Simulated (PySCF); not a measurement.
**CH2=CFCOOEt (C5H7FO2): NMR shifts in gas and solvents**

Aim: compute the NMR shifts of CH2=CFCOOEt (C5H7FO2) (`C=C(F)C(=O)OCC`), and see what a dielectric continuum does where one was used.

Computed with PySCF 2.14.0, with density-fitted response routines of our own, on a single molecule, in the gas phase or a continuum. Atoms are numbered from 0 throughout.

**What was measured.**

From G. Saielli, R. Bini, A. Bagno, Computational 19F NMR. 2. Organic compounds, RSC Adv. 2014, ESI (exp. from Berger-Braun-Kalinowski 1994 and Everett 1995): ¹⁹F shift of F2 against CFCl3 (phase not stated) -117.6 ppm.

The results are compared with them further down.

## 1. The molecule as given

15 atoms, charge 0, multiplicity 1; geometry from: GFN2-xTB. The atoms were then displaced at random by about 0.01 Å, so the start is not that level's minimum.

Bonds of the start (Å): C0–C1 1.35, C1–F2 1.35, C1–C3 1.46, C3–O4 1.21, C3–O5 1.36, O5–C6 1.42, C6–C7 1.52, C0–H8 1.06, C0–H9 1.07, C6–H10 1.10, C6–H11 1.10, C7–H12 1.09, C7–H13 1.07, C7–H14 1.11.

## 2. Optimising the geometry at PBE0-D3(BJ)/def2-TZVP

Job settings and geometry (Å):

```
{"job": {"xc": "PBE0", "basis": "def2-TZVP", "d3": "d3bj", "grid": 2, "shake": 0.01, "kind": "geom"}, "charge": 0, "multiplicity": 1}
C      3.289960     0.136020     0.319580
C      2.026060     0.400210    -0.088680
F      1.755480     1.277280    -1.083830
C      0.860360    -0.247740     0.497090
O      0.883050    -1.064040     1.384470
O     -0.294860     0.168690    -0.080400
C     -1.501270    -0.401170     0.407780
C     -2.643330     0.210930    -0.381980
H      3.429780    -0.538550     1.128070
H      4.113650     0.648540    -0.120780
H     -1.476970    -1.490040     0.293830
H     -1.590260    -0.180690     1.484690
H     -2.701820     1.294190    -0.256130
H     -2.561800    -0.010990    -1.427880
H     -3.603360    -0.220020    -0.025530
```

Command:

```
$ OMP_NUM_THREADS=2 python probes_run.py task.json out
```

One launch serves the whole session: the jobs run in the order shown.

The program printed:

```text
step   0  E = -444.71625486  max force = 0.043679
step   1  E = -444.72030401  max force = 0.006325
step   2  E = -444.72030178  max force = 0.005878
step   3  E = -444.72059150  max force = 0.001972
step   4  E = -444.72060804  max force = 0.002622
step   5  E = -444.72063273  max force = 0.001435
step   6  E = -444.72064714  max force = 0.000461
step   7  E = -444.72065530  max force = 0.000408
optimisation converged
```

It took 2.3 min on 2 threads of AMD EPYC 9R14, shared host; peak memory 1.7 GiB.

Along the way:

| step | energy from step 0 (eV) | largest force component (eV/Å) |
| --- | --- | --- |
| 0 | 0.0000 | 2.2461 |
| 1 | -0.1102 | 0.3252 |
| 2 | -0.1101 | 0.3023 |
| 3 | -0.1180 | 0.1014 |
| 4 | -0.1185 | 0.1348 |
| 5 | -0.1191 | 0.0738 |
| 6 | -0.1195 | 0.0237 |
| 7 | -0.1197 | 0.0210 |

Close pairs (by a distance rule), those that changed most:

| bond | before (Å) | after (Å) | change (Å) |
| --- | --- | --- | --- |
| C1–C3 | 1.457 | 1.490 | +0.034 |
| C0–C1 | 1.354 | 1.321 | -0.033 |
| C3–O5 | 1.357 | 1.327 | -0.030 |
| C1–F2 | 1.354 | 1.333 | -0.020 |
| C7–H14 | 1.111 | 1.092 | -0.019 |
| C7–H13 | 1.072 | 1.091 | +0.019 |
| C0–H8 | 1.062 | 1.080 | +0.018 |
| C0–H9 | 1.065 | 1.081 | +0.016 |

The end geometry stands in the next job.

| at the end point | value |
| --- | --- |
| point group (found at 0.08 Å tolerance) | C1 |
| rotational constants (GHz, main isotopes) | 4.232, 1.247, 0.975 |
| dipole moment (D) | 0.91 |

## 3. NMR shieldings: PBE0/pcSseg-2

Job settings and geometry (Å):

```
{"job": {"kind": "nmr", "xc": "PBE0", "basis": "pcSseg-2"}, "charge": 0, "multiplicity": 1}
C      3.249153     0.214267     0.379113
C      2.031502     0.409932    -0.094557
F      1.802221     1.213712    -1.133418
C      0.824017    -0.239567     0.489861
O      0.875486    -1.014344     1.408248
O     -0.288233     0.144072    -0.124446
C     -1.502923    -0.428521     0.380428
C     -2.645604     0.178140    -0.386133
H      3.377017    -0.448785     1.222264
H      4.105562     0.703775    -0.063783
H     -1.453127    -1.513038     0.256386
H     -1.566807    -0.222946     1.451296
H     -2.677655     1.260091    -0.247754
H     -2.554619    -0.030733    -1.453303
H     -3.589022    -0.242199    -0.032307
```

With the program's defaults for keys left out, this is: GIAO PBE0/pcSseg-2 NMR shielding, non-relativistic, gas phase.

The program printed:

```text
coarse grid: 13032 points
cycle   1  E = -444.5311240413  dE =  1.282e+00  |g| = 1.011e+00  |ddm| = 2.636e+00
cycle   2  E = -444.1087506554  dE =  4.224e-01  |g| = 1.827e+00  |ddm| = 1.622e+00
cycle   3  E = -444.6971848183  dE = -5.884e-01  |g| = 3.026e-01  |ddm| = 1.198e+00
cycle   4  E = -444.7126717557  dE = -1.549e-02  |g| = 1.137e-01  |ddm| = 2.362e-01
cycle   5  E = -444.7147161812  dE = -2.044e-03  |g| = 2.726e-02  |ddm| = 6.186e-02
cycle   6  E = -444.7148734777  dE = -1.573e-04  |g| = 5.781e-03  |ddm| = 2.101e-02
cycle   7  E = -444.7148798663  dE = -6.389e-06  |g| = 1.364e-03  |ddm| = 3.539e-03
final grid: 127664 points
cycle   8  E = -444.7099020877  dE = -1.082e-04  |g| = 1.160e-02  |ddm| = 4.611e-02
cycle   9  E = -444.7098684519  dE =  3.364e-05  |g| = 1.796e-02  |ddm| = 1.482e-02
cycle  10  E = -444.7099270210  dE = -5.857e-05  |g| = 2.429e-03  |ddm| = 9.729e-03
cycle  11  E = -444.7099280339  dE = -1.013e-06  |g| = 6.231e-04  |ddm| = 1.485e-03
cycle  12  E = -444.7099280893  dE = -5.542e-08  |g| = 2.727e-04  |ddm| = 5.000e-04
cycle  13  E = -444.7099281040  dE = -1.474e-08  |g| = 4.409e-05  |ddm| = 1.751e-04
cycle  14  E = -444.7099281044  dE = -3.864e-10  |g| = 1.363e-05  |ddm| = 3.483e-05
converged SCF energy = -444.7099281044

GIAO shielding tensors (ppm)
atom      isotropic    diamagn.    paramagn.     s11        s22        s33       span
  0 C       74.260     257.128    -182.868    -34.204     86.550    170.435    204.639
  1 C       17.156     249.410    -232.253    -87.522     67.945     71.046    158.569
  2 F      295.287     469.808    -174.521    204.235    294.108    387.518    183.283
  3 C       15.161     254.589    -239.427    -80.012     56.244     69.252    149.264
  4 O      -73.626     399.385    -473.012   -324.926   -216.577    320.624    645.550
  5 O      117.311     396.328    -279.017    -65.322    206.440    210.815    276.137
  6 C      119.831     241.601    -121.770     96.776    102.999    159.717     62.941
  7 C      170.626     237.343     -66.717    157.689    169.411    184.778     27.089
  8 H       25.348      30.893      -5.546     23.464     23.695     28.884      5.420
  9 H       26.147      29.196      -3.049     23.723     25.213     29.504      5.781
 10 H       27.485      31.339      -3.855     22.939     27.983     31.532      8.594
 11 H       27.351      31.300      -3.949     22.762     28.190     31.101      8.338
 12 H       30.119      28.962       1.157     26.411     28.157     35.790      9.380
 13 H       30.078      29.070       1.008     26.346     28.150     35.738      9.392
 14 H       30.369      26.814       3.554     26.286     27.719     37.102     10.816
```

Run time: 40 s. Hardware: 2 threads of AMD EPYC 9R14, shared host; peak memory 2.4 GiB.

Shifts follow as δ = σ(reference) − σ, with reference shieldings (ppm) from runs at the same level and on the same kind of geometry: ¹H TMS 31.52, ¹³C TMS 186.0, ¹⁹F CFCl3 174.3, ¹⁷O H2O 329.5. The references are single molecules in the gas phase, so shifts against H2O, NH3, PH3, H3PO4 or CFCl3 are not on the usual liquid scales and can be off by tens of ppm. Atoms listed in one row are averaged.

| atoms | environment | σ (ppm) | δ (ppm) | measured |
| --- | --- | --- | --- | --- |
| C3 | ester carbonyl carbon | 15.2 | 170.9 | – |
| C1 | α carbon of a C=C–C=O unit | 17.2 | 168.9 | – |
| C0 | β carbon of a C=C–C=O unit | 74.3 | 111.8 | – |
| C6 | sp3 CH2 bonded to O | 119.8 | 66.2 | – |
| C7 | methyl carbon | 170.6 | 15.4 | – |
| H8 | hydrogen on a β carbon of a C=C–C=O unit | 25.35 | 6.18 | – |
| H9 | hydrogen on a β carbon of a C=C–C=O unit | 26.15 | 5.38 | – |
| H10, H11 | hydrogen on an sp3 CH2 bonded to O | 27.42 | 4.11 | – |
| H12, H13, H14 | hydrogen on a methyl carbon | 30.19 | 1.33 | – |
| F2 | vinylic fluorine | 295.3 | -121.0 | -117.6 |
| O4 | ester carbonyl oxygen | -73.6 | 403.2 | – |
| O5 | ester alkoxy oxygen | 117.3 | 212.2 | – |

Measured data from: G. Saielli, R. Bini, A. Bagno, Computational 19F NMR. 2. Organic compounds, RSC Adv. 2014, ESI (exp. from Berger-Braun-Kalinowski 1994 and Everett 1995), against CFCl3.

The run also stored atomic charges by several schemes (e):

| atoms | Mulliken | IAO | Hirshfeld | ESP fit |
| --- | --- | --- | --- | --- |
| C0 | -0.11 | -0.33 | -0.10 | -0.56 |
| C1 | 0.18 | 0.25 | 0.07 | 0.21 |
| F2 | -0.25 | -0.26 | -0.08 | -0.18 |
| C3 | 0.48 | 0.51 | 0.19 | 0.69 |
| O4 | -0.43 | -0.47 | -0.25 | -0.56 |
| O5 | -0.35 | -0.33 | -0.10 | -0.41 |
| C6 | 0.15 | -0.06 | 0.00 | 0.37 |
| C7 | -0.03 | -0.44 | -0.13 | -0.56 |

Mayer bond orders: C0–C1 1.90, C1–F2 0.95, C1–C3 1.01, C3–O4 1.89, C3–O5 1.15, O5–C6 0.85, C6–C7 0.98.

The fields below are evaluated on a grid from the run's orbitals.

Frontier orbitals at PBE0/pcSseg-2, with the share of their density that lies nearest to each atom:

| orbital | energy (eV) | lies on |
| --- | --- | --- |
| HOMO | -8.03 | C0, C1 about 33 % each; F2 13 %; O4 9 % |
| LUMO | -1.45 | C0, C3 about 22 % each; C1 17 %; O4 14 % |

ELF in a plane through or near 11 of the atoms.

Values, 10 rows by 14 columns:
```
0.00 0.00 0.00 0.00 0.00 0.00 0.00 0.00 0.00 0.00 0.00 0.00 0.00 0.00
0.00 0.00 0.00 0.00 0.00 0.00 0.01 0.00 0.00 0.00 0.00 0.00 0.00 0.00
0.00 0.00 0.00 0.03 0.01 0.60 0.75 0.18 0.02 0.01 0.00 0.00 0.00 0.00
0.00 0.00 0.23 0.99 0.24 0.84 0.46 0.17 0.48 0.18 0.01 0.08 0.00 0.00
0.00 0.00 0.17 0.97 0.68 0.20 0.32 0.18 0.31 0.47 0.81 0.98 0.01 0.00
0.00 0.03 0.93 0.86 0.84 0.32 0.42 0.34 0.38 0.66 0.84 0.94 0.02 0.00
0.00 0.02 0.99 0.97 0.16 0.78 0.04 0.85 0.03 0.55 0.48 0.06 0.00 0.00
0.00 0.00 0.19 0.03 0.50 0.55 0.53 0.02 0.00 0.12 0.10 0.00 0.00 0.00
0.00 0.00 0.00 0.00 0.08 0.16 0.03 0.00 0.00 0.00 0.00 0.00 0.00 0.00
0.00 0.00 0.00 0.00 0.00 0.00 0.00 0.00 0.00 0.00 0.00 0.00 0.00 0.00
```
The map spans 13.4 Å across and 8.8 Å up, centred on the molecule. Atoms in the plane (x, y in Å): C0 (-3.3, -0.1), C1 (-2.0, -0.5), F2 (-1.7, -1.8), C3 (-0.8, 0.4), O4 (-0.9, 1.6), O5 (0.3, -0.3), C6 (1.5, 0.5), C7 (2.7, -0.4), H8 (-3.4, 1.0), H9 (-4.1, -0.7), H14 (3.6, 0.1).

On the surface of density 0.002 e/bohr³ the electrostatic potential runs, from the 1st to the 99th percentile, from -1.45 V near O4 to 1.11 V near H9.

## 4. Shielding tensors: KT3/pcSseg-2

The job, as its differences from that of step 3:

```diff
@@ -1,2 +1,2 @@
-{"job": {"kind": "nmr", "xc": "PBE0", "basis": "pcSseg-2"}, "charge": 0, "multiplicity": 1}
+{"job": {"kind": "nmr", "xc": "KT3", "basis": "pcSseg-2", "pop": false}, "charge": 0, "multiplicity": 1}
 C      3.249153     0.214267     0.379113
```

Method: GIAO KT3/pcSseg-2 NMR shielding, non-relativistic, gas phase.

The program printed:

```text
coarse grid: 13032 points
cycle   1  E = -451.2267002433  dE =  1.166e+00  |g| = 1.219e+00  |ddm| = 2.664e+00
cycle   2  E = -450.1228908011  dE =  1.104e+00  |g| = 2.612e+00  |ddm| = 3.231e+00
cycle   3  E = -451.4151434961  dE = -1.292e+00  |g| = 6.144e-01  |ddm| = 2.695e+00
cycle   4  E = -451.4864685162  dE = -7.133e-02  |g| = 2.252e-01  |ddm| = 5.387e-01
cycle   5  E = -451.4941627233  dE = -7.694e-03  |g| = 8.503e-02  |ddm| = 1.542e-01
cycle   6  E = -451.4957628622  dE = -1.600e-03  |g| = 1.724e-02  |ddm| = 6.773e-02
cycle   7  E = -451.4957996534  dE = -3.679e-05  |g| = 1.132e-02  |ddm| = 1.931e-02
cycle   8  E = -451.4958328174  dE = -3.316e-05  |g| = 2.951e-03  |ddm| = 1.100e-02
cycle   9  E = -451.4958348251  dE = -2.008e-06  |g| = 8.699e-04  |ddm| = 2.548e-03
final grid: 127664 points
cycle  10  E = -451.5094236189  dE = -5.514e-04  |g| = 2.372e-02  |ddm| = 1.823e-01
cycle  11  E = -451.5091887942  dE =  2.348e-04  |g| = 4.462e-02  |ddm| = 4.618e-02
cycle  12  E = -451.5095056234  dE = -3.168e-04  |g| = 3.127e-03  |ddm| = 3.281e-02
cycle  13  E = -451.5095063915  dE = -7.681e-07  |g| = 2.544e-03  |ddm| = 3.465e-03
cycle  14  E = -451.5095077274  dE = -1.336e-06  |g| = 4.970e-04  |ddm| = 1.551e-03
cycle  15  E = -451.5095077644  dE = -3.704e-08  |g| = 2.464e-04  |ddm| = 4.379e-04
cycle  16  E = -451.5095077789  dE = -1.447e-08  |g| = 6.194e-05  |ddm| = 1.896e-04
cycle  17  E = -451.5095077797  dE = -8.183e-10  |g| = 1.939e-05  |ddm| = 5.148e-05
converged SCF energy = -451.5095077797

GIAO shielding tensors (ppm)
atom      isotropic    diamagn.    paramagn.     s11        s22        s33       span
  0 C       83.423     256.429    -173.006    -10.984     94.275    166.977    177.961
  1 C       24.175     250.407    -226.231    -65.567     68.198     69.895    135.463
  2 F      280.131     472.594    -192.464    185.176    285.339    369.877    184.702
  3 C       24.234     256.471    -232.237    -61.896     66.754     67.845    129.742
  4 O      -48.577     399.498    -448.075   -267.482   -182.140    303.892    571.374
  5 O      110.055     395.553    -285.497    -56.742    191.261    195.647    252.390
  6 C      117.005     241.589    -124.584     94.418    101.612    154.985     60.567
  7 C      167.154     237.738     -70.584    154.318    164.977    182.169     27.851
  8 H       25.731      31.288      -5.558     23.683     24.535     28.974      5.292
  9 H       26.582      28.478      -1.896     24.400     25.699     29.648      5.248
 10 H       27.527      31.545      -4.018     23.110     28.062     31.408      8.298
 11 H       27.390      31.459      -4.070     22.946     28.250     30.973      8.026
 12 H       30.232      29.417       0.815     26.735     28.365     35.594      8.859
 13 H       30.189      29.565       0.624     26.669     28.359     35.539      8.870
 14 H       30.427      26.227       4.200     26.568     27.966     36.746     10.178
```

Run time: 42 s. Hardware: 2 threads of AMD EPYC 9R14, shared host; peak memory 1.9 GiB.

Key values: δ C1 159.1, C3 159.0, C0 99.8, C6 66.2, H8 5.90, H9 5.05 ppm.

## 5. Nuclear shieldings: wB97X-D/pcSseg-2

The job, as its differences from that of step 4:

```diff
@@ -1,2 +1,2 @@
-{"job": {"kind": "nmr", "xc": "KT3", "basis": "pcSseg-2", "pop": false}, "charge": 0, "multiplicity": 1}
+{"job": {"kind": "nmr", "xc": "wB97X-D", "basis": "pcSseg-2", "pop": false}, "charge": 0, "multiplicity": 1}
 C      3.249153     0.214267     0.379113
```

Level: GIAO wB97X-D/pcSseg-2 NMR shielding, non-relativistic, gas phase.

The program printed:

```text
coarse grid: 13032 points
cycle   1  E = -444.8442423326  dE =  1.486e+00  |g| = 1.093e+00  |ddm| = 2.621e+00
cycle   2  E = -444.6800252231  dE =  1.642e-01  |g| = 1.516e+00  |ddm| = 1.294e+00
cycle   3  E = -445.0570629039  dE = -3.770e-01  |g| = 1.643e-01  |ddm| = 8.134e-01
cycle   4  E = -445.0606070149  dE = -3.544e-03  |g| = 9.001e-02  |ddm| = 1.175e-01
cycle   5  E = -445.0619220545  dE = -1.315e-03  |g| = 1.380e-02  |ddm| = 4.628e-02
cycle   6  E = -445.0619638605  dE = -4.181e-05  |g| = 4.305e-03  |ddm| = 1.291e-02
cycle   7  E = -445.0619688392  dE = -4.979e-06  |g| = 1.141e-03  |ddm| = 4.227e-03
final grid: 127664 points
cycle   8  E = -445.0560652930  dE = -3.161e-04  |g| = 9.593e-03  |ddm| = 6.310e-02
cycle   9  E = -445.0560656892  dE = -3.962e-07  |g| = 1.007e-02  |ddm| = 1.104e-02
cycle  10  E = -445.0560804770  dE = -1.479e-05  |g| = 9.392e-04  |ddm| = 4.784e-03
cycle  11  E = -445.0560805865  dE = -1.095e-07  |g| = 5.719e-04  |ddm| = 9.968e-04
cycle  12  E = -445.0560806554  dE = -6.887e-08  |g| = 1.743e-04  |ddm| = 3.827e-04
cycle  13  E = -445.0560806606  dE = -5.192e-09  |g| = 4.713e-05  |ddm| = 1.230e-04
cycle  14  E = -445.0560806615  dE = -8.781e-10  |g| = 1.514e-05  |ddm| = 6.811e-05
converged SCF energy = -445.0560806615

GIAO shielding tensors (ppm)
atom      isotropic    diamagn.    paramagn.     s11        s22        s33       span
  0 C       73.115     257.069    -183.954    -37.871     86.784    170.434    208.305
  1 C       16.070     249.167    -233.097    -91.592     68.887     70.914    162.505
  2 F      301.632     468.817    -167.185    214.829    300.256    389.810    174.981
  3 C       13.690     254.080    -240.390    -82.979     55.155     68.893    151.872
  4 O      -73.763     398.757    -472.520   -326.860   -218.374    323.944    650.805
  5 O      123.174     396.572    -273.398    -59.652    211.448    217.728    277.380
  6 C      120.022     241.116    -121.094     96.340    103.045    160.680     64.340
  7 C      170.676     236.273     -65.597    157.744    169.575    184.709     26.965
  8 H       25.445      30.846      -5.400     23.576     23.739     29.021      5.444
  9 H       26.193      29.225      -3.032     23.715     25.246     29.617      5.902
 10 H       27.625      31.302      -3.678     23.107     28.109     31.659      8.552
 11 H       27.494      31.295      -3.801     22.928     28.317     31.236      8.308
 12 H       30.211      28.868       1.343     26.488     28.279     35.865      9.377
 13 H       30.172      28.969       1.203     26.426     28.273     35.816      9.391
 14 H       30.481      26.838       3.644     26.402     27.808     37.235     10.833
```

Run time: 42 s. Hardware: 2 threads of AMD EPYC 9R14, shared host; peak memory 2.6 GiB.

This run: δ C3 172.6, C1 170.2, C0 113.2, C6 66.3, H8 6.19, H9 5.44 ppm.

## 6. Nuclear shieldings: B97-2/pcSseg-2

The job, as its differences from that of step 5:

```diff
@@ -1,2 +1,2 @@
-{"job": {"kind": "nmr", "xc": "wB97X-D", "basis": "pcSseg-2", "pop": false}, "charge": 0, "multiplicity": 1}
+{"job": {"kind": "nmr", "xc": "B97-2", "basis": "pcSseg-2", "pop": false}, "charge": 0, "multiplicity": 1}
 C      3.249153     0.214267     0.379113
```

With the program's defaults for keys left out, this is: GIAO B97-2/pcSseg-2 NMR shielding, non-relativistic, gas phase.

The program printed:

```text
coarse grid: 13032 points
cycle   1  E = -444.8486713460  dE =  1.252e+00  |g| = 1.055e+00  |ddm| = 2.639e+00
cycle   2  E = -444.3581187480  dE =  4.906e-01  |g| = 1.935e+00  |ddm| = 1.755e+00
cycle   3  E = -445.0249608413  dE = -6.668e-01  |g| = 3.375e-01  |ddm| = 1.322e+00
cycle   4  E = -445.0447303086  dE = -1.977e-02  |g| = 1.244e-01  |ddm| = 2.672e-01
cycle   5  E = -445.0471962748  dE = -2.466e-03  |g| = 3.113e-02  |ddm| = 6.978e-02
cycle   6  E = -445.0474047032  dE = -2.084e-04  |g| = 6.213e-03  |ddm| = 2.381e-02
cycle   7  E = -445.0474121953  dE = -7.492e-06  |g| = 1.556e-03  |ddm| = 3.934e-03
final grid: 127664 points
cycle   8  E = -445.0431547191  dE = -1.412e-04  |g| = 7.295e-03  |ddm| = 6.129e-02
cycle   9  E = -445.0431444379  dE =  1.028e-05  |g| = 1.070e-02  |ddm| = 1.102e-02
cycle  10  E = -445.0431630044  dE = -1.857e-05  |g| = 1.462e-03  |ddm| = 6.949e-03
cycle  11  E = -445.0431633243  dE = -3.199e-07  |g| = 6.412e-04  |ddm| = 1.058e-03
cycle  12  E = -445.0431633923  dE = -6.805e-08  |g| = 1.858e-04  |ddm| = 3.920e-04
cycle  13  E = -445.0431633994  dE = -7.133e-09  |g| = 2.347e-05  |ddm| = 1.136e-04
cycle  14  E = -445.0431633995  dE = -1.032e-10  |g| = 8.436e-06  |ddm| = 2.194e-05
converged SCF energy = -445.0431633995

GIAO shielding tensors (ppm)
atom      isotropic    diamagn.    paramagn.     s11        s22        s33       span
  0 C       76.047     257.326    -181.279    -29.308     87.877    169.572    198.880
  1 C       19.369     249.855    -230.486    -81.901     68.601     71.408    153.309
  2 F      296.386     470.496    -174.110    206.289    296.121    386.748    180.459
  3 C       17.369     255.542    -238.173    -75.810     58.749     69.168    144.978
  4 O      -64.901     399.852    -464.752   -308.135   -206.028    319.461    627.596
  5 O      119.143     396.951    -277.808    -59.072    206.137    210.365    269.437
  6 C      119.239     242.410    -123.171     96.126    102.975    158.617     62.491
  7 C      169.519     237.813     -68.294    156.873    168.092    183.592     26.719
  8 H       25.522      30.958      -5.436     23.627     23.927     29.014      5.386
  9 H       26.319      29.112      -2.792     23.934     25.387     29.638      5.705
 10 H       27.593      31.580      -3.987     23.098     28.101     31.579      8.480
 11 H       27.459      31.515      -4.056     22.921     28.303     31.153      8.232
 12 H       30.223      29.113       1.110     26.582     28.310     35.777      9.195
 13 H       30.182      29.236       0.946     26.518     28.303     35.726      9.208
 14 H       30.474      26.598       3.876     26.471     27.867     37.085     10.615
```

It took 32 s on 2 threads of AMD EPYC 9R14, shared host; peak memory 2.6 GiB.

This run: δ C3 168.0, C1 166.0, C0 109.3, C6 66.1, H8 6.11, H9 5.32 ppm.

[end of part 1 of 2]
